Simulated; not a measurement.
# AlCuCl4: gradients and densities at the nuclei, part 3 of 4

Wanted: quadrupolar parameters for every site of AlCuCl4, with a sense of how robust they are. The cell is a computed entry of the Materials Project. Planned: a single point, then a relaxation, then r2SCAN, then a check of grid.

DFT, PBE, plane-wave PAW, default files, scalar-relativistic, as far as a step names no other.

## Step 4: Functional r2SCAN at the relaxed positions

Contents of input.yaml:

```yaml
crystal:
  lattice:
    - [5.43511276, 0.0, 0.0]
    - [0.0, 5.43511276, 0.0]
    - [0.0, 0.0, 9.97693899]
  atoms:
    - { symbol: Al, position: [0.0, 0.5, 0.25] }
    - { symbol: Al, position: [0.5, 0.0, 0.75] }
    - { symbol: Cu, position: [0.0, 0.0, 0.0] }
    - { symbol: Cu, position: [0.0, 0.0, 0.5] }
    - { symbol: Cl, position: [0.270774118, 0.2357190476, 0.8724563841] }
    - { symbol: Cl, position: [0.729225882, 0.7642809524, 0.8724563841] }
    - { symbol: Cl, position: [0.2357190476, 0.270774118, 0.3724563841] }
    - { symbol: Cl, position: [0.270774118, 0.7642809524, 0.6275436159] }
    - { symbol: Cl, position: [0.729225882, 0.2357190476, 0.6275436159] }
    - { symbol: Cl, position: [0.2357190476, 0.729225882, 0.1275436159] }
    - { symbol: Cl, position: [0.7642809524, 0.270774118, 0.1275436159] }
    - { symbol: Cl, position: [0.7642809524, 0.729225882, 0.3724563841] }
kpoints:
  mp_grid: { grid: [4, 4, 2] }
scf:
  occupations: { method: fermi_dirac, width: 0.02 }
hamiltonian:
  xc: r2scan
  pseudopotentials: { kind: paw }
output:
  forces: true
  stress: true
  populations: true
  efg:
    quadrupole_moments_barn: { Al: 0.1466, Cu: -0.22, Cl: -0.08112 }
    contact_densities: true
```

Command:

```console
dft run input.yaml --threads 1 --pin off --max-ram 2560MiB --backend cpu --events-out ev --progress --plain --runs-dir out
```

Output:

```text
Warning: RAYON_NUM_THREADS=1 ignored (pool sized by the plan → 1); use --threads N
Engine: dft, x86_64-unknown-linux-gnu
Pseudopotentials: kind: paw
Pseudopotential: Al, paw, valence charge 3, recommended cutoff 500 eV (meta_gga), Al.paw
Pseudopotential: Cu, paw, valence charge 19, recommended cutoff 500 eV (meta_gga), Cu.paw
Pseudopotential: Cl, paw, valence charge 7, recommended cutoff 500 eV (meta_gga), Cl.paw
Functional definition: r2SCAN
  parameter k0 = 0.174
  parameter k1 = 0.065
  parameter a1 = 4.9479
  exchange = r2scan_x(k0 = k0, k1 = k1, a1 = a1)
  correlation = r2scan_c
Crystal: 12 atoms, lattice volume = 294.723 Å³
Basis set: ecut = 500 eV, 7461 PW (Γ), exchange–correlation on 160×160×300 points (64 copies of the dense FFT grid, shifted against one another)
Bands: 62, of which v1, the nominal top of the filled ones, is band 50 counted from 1 (49 counted from 0)
Symmetry: 8 space group operations
Space group: P-42c (ITA 112), of the structure as read, at distance tolerance 6.7e-5 Å
k-points: 12 of 32
Non-local potential: Al, projectors of the file, l = 0: 2, l = 1: 2, l = 2: 1
Non-local potential: Cu, projectors of the file, l = 0: 3, l = 1: 2, l = 2: 3, l = 3: 1
Non-local potential: Cl, projectors of the file, l = 0: 2, l = 1: 2, l = 2: 2
PAW form: soft (Blöchl's): semilocal exchange-correlation on the pseudo side does not see the compensation charge
PAW frozen core: Al, regenerated for the run's functional (the file was generated under x = pbe(κ = 0.804, μ = 0.2195149727645171), c = pbe(β = 0.06672455060314922))
PAW frozen core: Cu, regenerated for the run's functional (the file was generated under x = pbe(κ = 0.804, μ = 0.2195149727645171), c = pbe(β = 0.06672455060314922))
PAW frozen core: Cl, regenerated for the run's functional (the file was generated under x = pbe(κ = 0.804, μ = 0.2195149727645171), c = pbe(β = 0.06672455060314922))
PAW one-centre angular grid: Al, 302 points (default); XC on 160 Gauss nodes
PAW one-centre angular grid: Cu, 590 points (default); XC on 160 Gauss nodes
PAW one-centre angular grid: Cl, 302 points (default); XC on 160 Gauss nodes
Initial density: superposition of atomic densities (neutral atoms: chi_scale 0, normalization atom), corrected by the library's trained network
Initial wavefunctions: pseudopotential atomic-orbital guess
Functional: x = r2scan, c = r2scan; τ floored in thin density (d = 2e-4 eV/Å³)
SCF iter   1: F=—  HF=-23028.180810 eV  |F-HF|=—  |Δ(HF+E_count)|=         —  Δρ=1.50e-2  dr2=4.16e-1  dr2_τ=7.74e-2  ethr=1.77e-3  ⟨swp⟩=7.8  Hψ=3358  notcnv=0  defer=8
preconditioner: auto → Resta (q_TF=auto, 2.279 Å⁻¹)  ε∞=3.9  [insulator: Δε(μ)=3.367 eV  Ē_g=11.556 eV  σ=0.020 eV  W_gap=1.00  n_scr=54 (ndim 8)  ℏωp=19.8 eV  f_vac=0.094  D(μ)=0.00/eV (n_scr^D=0)  ε∞_Penn≈3.9]
SCF iter   2: F=—  HF=-23028.286827 eV  |F-HF|=—  |Δ(HF+E_count)|=   1.06e-1  Δρ=9.38e-3  dr2=1.54e-1  dr2_τ=3.35e-3  ethr=4.16e-4  ⟨swp⟩=2.8  Hψ=1588  notcnv=0  defer=60
SCF iter   3: F=—  HF=-23028.229580 eV  |F-HF|=—  |Δ(HF+E_count)|=   5.72e-2  Δρ=3.63e-3  dr2=2.66e-2  dr2_τ=2.73e-4  ethr=1.54e-4  ⟨swp⟩=2.0  Hψ=1548  notcnv=0  defer=60
SCF iter   4: F=—  HF=-23028.224262 eV  |F-HF|=—  |Δ(HF+E_count)|=   5.32e-3  Δρ=4.97e-4  dr2=7.14e-4  dr2_τ=6.97e-5  ethr=2.66e-5  ⟨swp⟩=2.6  Hψ=907  notcnv=0  defer=60
SCF iter   5: F=—  HF=-23028.224352 eV  |F-HF|=—  |Δ(HF+E_count)|=   9.00e-5  Δρ=2.03e-4  dr2=1.25e-4  dr2_τ=4.05e-6  ethr=7.14e-7  ⟨swp⟩=2.8  Hψ=1092  notcnv=0  defer=60
SCF iter   6: F=—  HF=-23028.224365 eV  |F-HF|=—  |Δ(HF+E_count)|=   1.30e-5  Δρ=5.12e-5  dr2=1.20e-5  dr2_τ=7.66e-7  ethr=1.25e-7  ⟨swp⟩=2.0  Hψ=1091  notcnv=0  defer=60
SCF iter   7: F=—  HF=-23028.224110 eV  |F-HF|=—  |Δ(HF+E_count)|=   2.55e-4  Δρ=2.34e-5  dr2=1.24e-6  dr2_τ=1.94e-8  ethr=1.20e-8  ⟨swp⟩=2.9  Hψ=1305  notcnv=0  defer=60
SCF iter   8: F=-23028.224111 eV  HF=-23028.224111 eV  |F-HF|=1.94e-8  |Δ(HF+E_count)|=   6.84e-7  Δρ=5.52e-6  dr2=9.74e-8  dr2_τ=2.74e-9  ethr=1.00e-10  ⟨swp⟩=12.3  Hψ=4113  notcnv=0
SCF 1 converged in 8 iterations: F = -23028.224111 eV  dr2 = 9.74e-8
SCF converged after 8 iterations
Free energy (F): -23028.224111 eV
Harris-Foulkes:  -23028.224111 eV  (|F-HF|=1.94e-8)
Internal energy: -23028.224111 eV  (E = F + TS)
E sigma→0 (E₀):  -23028.224111 eV
Fermi energy:    4.906327 eV
--- Per-component energies (eV) ---
  E_band       = -1437.487462
  E_kinetic    = 1935.894602
  E_local      = -16103.392738  (includes V_loc(G=0)·N_el)
  E_nonlocal   = 1075.629487
  E_hartree    = 6986.748074
  E_xc         = -1067.638599
  E_vxc        = -1379.466984  (∫ρ·V_xc dr)
  E_paw        = -9669.314094  (= ΣΔE_a)
  E_vpaw       = -1015.850706  (= ΣTr[D̂ρ^β])
  E_aug_tail   = 0.000596  (compensation charges beyond the density's cutoff)
  E_vtau       = 76.192550  (kinetic-family band-sum trace: ∫τ·v_τ [+ j·A + Jᵃ·Aᵃ] dr)
  E_ewald      = -6184.337751
  E_core_change = -1.813686  (= ΣΔE_core)
  E_smearing   = -0.000000  (= −TS)
  E_closure    = 0.000000  (closes the sum)
  Σ components = -23028.224111   (vs F -23028.224111, Δ=0.00e0)
--- Forces (eV/Å), atoms counted from 1 ---
  atom   1  Al     0.00000000     0.00000000     0.00000000
  atom   2  Al     0.00000000     0.00000000     0.00000000
  atom   3  Cu    -0.00000000     0.00000000     0.00000000
  atom   4  Cu    -0.00000000    -0.00000000    -0.00000000
  atom   5  Cl     0.05497292    -0.12126729    -0.05899378
  atom   6  Cl    -0.05497292     0.12126729    -0.05899378
  atom   7  Cl    -0.12126729     0.05497292    -0.05899378
  atom   8  Cl     0.05497292     0.12126729     0.05899378
  atom   9  Cl    -0.05497292    -0.12126729     0.05899378
  atom  10  Cl    -0.12126729    -0.05497292     0.05899378
  atom  11  Cl     0.12126729     0.05497292     0.05899378
  atom  12  Cl     0.12126729    -0.05497292    -0.05899378
  max |Σ_I F_I| component: 6.94e-18 eV/Å
--- Stress (GPa, compression-positive) ---
       -0.515066       0.000000       0.000000
        0.000000      -0.515066      -0.000000
        0.000000      -0.000000      -0.334590
  P = ⅓ Tr σ = -0.4549 GPa (-4.549 kbar)
--- PAW observables at the nuclei: V_zz in 10²¹ V/m², potentials from the cell's mean, atoms counted from 1 ---
  atom   1  Al V_zz =    +0.152257   η = 0.2267   by run symmetry: allowed   C_q = +0.5397 MHz
            electrostatic potential = -1222.268941 V   contact ρ = 10063.356670 e/Å³
  atom   2  Al V_zz =    +0.152257   η = 0.2267   by run symmetry: allowed   C_q = +0.5397 MHz
            electrostatic potential = -1222.268941 V   contact ρ = 10063.356670 e/Å³
  atom   3  Cu V_zz =    -0.251506   η = 0.0000   by run symmetry: allowed   C_q = +1.3379 MHz
            electrostatic potential = -3752.067898 V   contact ρ = 147394.380484 e/Å³
  atom   4  Cu V_zz =    -0.251506   η = 0.0000   by run symmetry: allowed   C_q = +1.3379 MHz
            electrostatic potential = -3752.067898 V   contact ρ = 147394.380484 e/Å³
  atom   5  Cl V_zz =   +11.542247   η = 0.7933   by run symmetry: allowed   C_q = -22.6398 MHz
            electrostatic potential = -1771.840903 V   contact ρ = 24060.600852 e/Å³
  atom   6  Cl V_zz =   +11.542247   η = 0.7933   by run symmetry: allowed   C_q = -22.6398 MHz
            electrostatic potential = -1771.840903 V   contact ρ = 24060.600852 e/Å³
  atom   7  Cl V_zz =   +11.542247   η = 0.7933   by run symmetry: allowed   C_q = -22.6398 MHz
            electrostatic potential = -1771.840903 V   contact ρ = 24060.600852 e/Å³
  atom   8  Cl V_zz =   +11.542247   η = 0.7933   by run symmetry: allowed   C_q = -22.6398 MHz
            electrostatic potential = -1771.840903 V   contact ρ = 24060.600852 e/Å³
  atom   9  Cl V_zz =   +11.542247   η = 0.7933   by run symmetry: allowed   C_q = -22.6398 MHz
            electrostatic potential = -1771.840903 V   contact ρ = 24060.600852 e/Å³
  atom  10  Cl V_zz =   +11.542247   η = 0.7933   by run symmetry: allowed   C_q = -22.6398 MHz
            electrostatic potential = -1771.840903 V   contact ρ = 24060.600852 e/Å³
  atom  11  Cl V_zz =   +11.542247   η = 0.7933   by run symmetry: allowed   C_q = -22.6398 MHz
            electrostatic potential = -1771.840903 V   contact ρ = 24060.600852 e/Å³
  atom  12  Cl V_zz =   +11.542247   η = 0.7933   by run symmetry: allowed   C_q = -22.6398 MHz
            electrostatic potential = -1771.840903 V   contact ρ = 24060.600852 e/Å³
--- Band table (eV; the first three rows and the last of 12) ---
  k-point 0: bands = ["-110.7065", "-110.7065", "-66.6023", "-66.6023", "-66.6023", "-66.6023", "-66.5767", "-66.5767", "-13.6567", "-13.3843", "-13.0771", "-12.8490", "-12.8490", "-12.8387", "-12.8387", "-12.7650", "-3.6043", "-3.5140", "-1.8857", "-1.8810", "-1.8810", "-1.8407", "-1.8078", "-1.4511", "-1.4511", "-1.3061", "-0.9554", "-0.8993", "-0.6854", "-0.4964", "-0.4964", "-0.4938", "-0.4319", "-0.0931", "-0.0931", "0.2091", "0.2091", "0.3693", "0.3693", "0.4340", "2.7161", "2.8333", "2.8413", "2.8575", "3.1425", "3.1548", "3.1548", "3.2291", "3.2291", "3.2571", "6.4106", "7.8851", "7.8851", "7.9099", "8.2861", "8.4691", "8.7115", "9.3416", "9.5506", "9.5506", "9.7982", "10.4440"]
  k-point 1: bands = ["-110.7065", "-110.7065", "-66.6023", "-66.6023", "-66.6023", "-66.6023", "-66.5767", "-66.5767", "-13.5538", "-13.5538", "-12.8878", "-12.8878", "-12.8468", "-12.8468", "-12.8409", "-12.8409", "-3.5591", "-3.5591", "-1.9490", "-1.9490", "-1.8593", "-1.8593", "-1.4957", "-1.4957", "-1.4845", "-1.4845", "-0.8283", "-0.8283", "-0.7426", "-0.7426", "-0.4819", "-0.4819", "-0.0939", "-0.0939", "0.0625", "0.0625", "0.2613", "0.2613", "0.3111", "0.3111", "2.7744", "2.7744", "2.8568", "2.8568", "3.1821", "3.1821", "3.1822", "3.1822", "3.1996", "3.1996", "7.2246", "7.2246", "8.3206", "8.3206", "8.4320", "8.4320", "8.6760", "8.6760", "8.8676", "8.8676", "10.1917", "10.1917"]
  k-point 2: bands = ["-110.7065", "-110.7065", "-66.6023", "-66.6023", "-66.6023", "-66.6023", "-66.5767", "-66.5767", "-13.5781", "-13.3616", "-13.0426", "-12.9186", "-12.8885", "-12.8715", "-12.8342", "-12.7754", "-3.5473", "-3.4609", "-2.2780", "-2.0366", "-1.8287", "-1.7108", "-1.5900", "-1.5833", "-1.4835", "-1.1933", "-0.9172", "-0.8095", "-0.6638", "-0.6440", "-0.5998", "-0.5198", "-0.3021", "-0.2628", "-0.0554", "0.1543", "0.2508", "0.2905", "0.3913", "0.4285", "2.7386", "2.8195", "2.8786", "2.8841", "3.0882", "3.1519", "3.1607", "3.2031", "3.2329", "3.2624", "7.0494", "8.0984", "8.1949", "8.3866", "8.4652", "8.8604", "9.0170", "9.5837", "9.6787", "9.8918", "9.9438", "10.3684"]
  k-point 11: bands = ["-110.7065", "-110.7065", "-66.6023", "-66.6023", "-66.6023", "-66.6023", "-66.5767", "-66.5767", "-13.3060", "-13.3060", "-12.9897", "-12.9897", "-12.9428", "-12.9428", "-12.9000", "-12.9000", "-3.5642", "-3.5642", "-2.5983", "-2.5983", "-1.9694", "-1.9694", "-1.8036", "-1.8036", "-1.1130", "-1.1130", "-0.6629", "-0.6629", "-0.5512", "-0.5512", "-0.5508", "-0.5508", "0.0716", "0.0716", "0.0937", "0.0937", "0.2582", "0.2582", "0.4300", "0.4300", "2.8259", "2.8259", "2.9088", "2.9088", "3.1849", "3.1849", "3.2114", "3.2114", "3.2901", "3.2901", "8.0567", "8.0567", "8.3191", "8.3191", "9.3384", "9.3384", "9.7789", "9.7789", "10.2581", "10.2581", "10.7006", "10.7006"]
--- Löwdin populations: 12 sites ---
  site symbol       q [e]
     0     Al      2.0595
     1     Al      2.0595
     2     Cu     18.3515
     3     Cu     18.3515
     4     Cl      7.3133
     5     Cl      7.3133
     6     Cl      7.3133
     7     Cl      7.3133
     8     Cl      7.3133
     9     Cl      7.3133
    10     Cl      7.3133
    11     Cl      7.3133
  spilling = 0.006713 (of n_electrons = 100.000000)
```

It took 24 s on 1 thread of an x86-64 CPU, shared host; peak memory 1.1 GiB.

State: gap on the mesh 3.02 eV, largest force 0.146 eV/Å, pressure -0.5 GPa.

Beside the values of step 3 (V_zz in 10²¹ V/m²):

```tsv
site	atoms	V_zz, PBE relaxed	V_zz, r2SCAN	η, PBE relaxed	η, r2SCAN
Al	1, 2	0.15	0.15	0.21	0.23
Cu	3, 4	-0.37	-0.25	0.00	0.00
Cl	5, 6, 7, …	12.14	11.54	0.84	0.79
```

The sizes of the gradients above 0.15 moved by 5 % in the median, 33 % at the site that moves most (small gradients counted from 0.15; Cu, -0.37 to -0.25). The cutoff follows the datasets, from 420 to 500 eV.

(Part 3 of 4 ends here.)
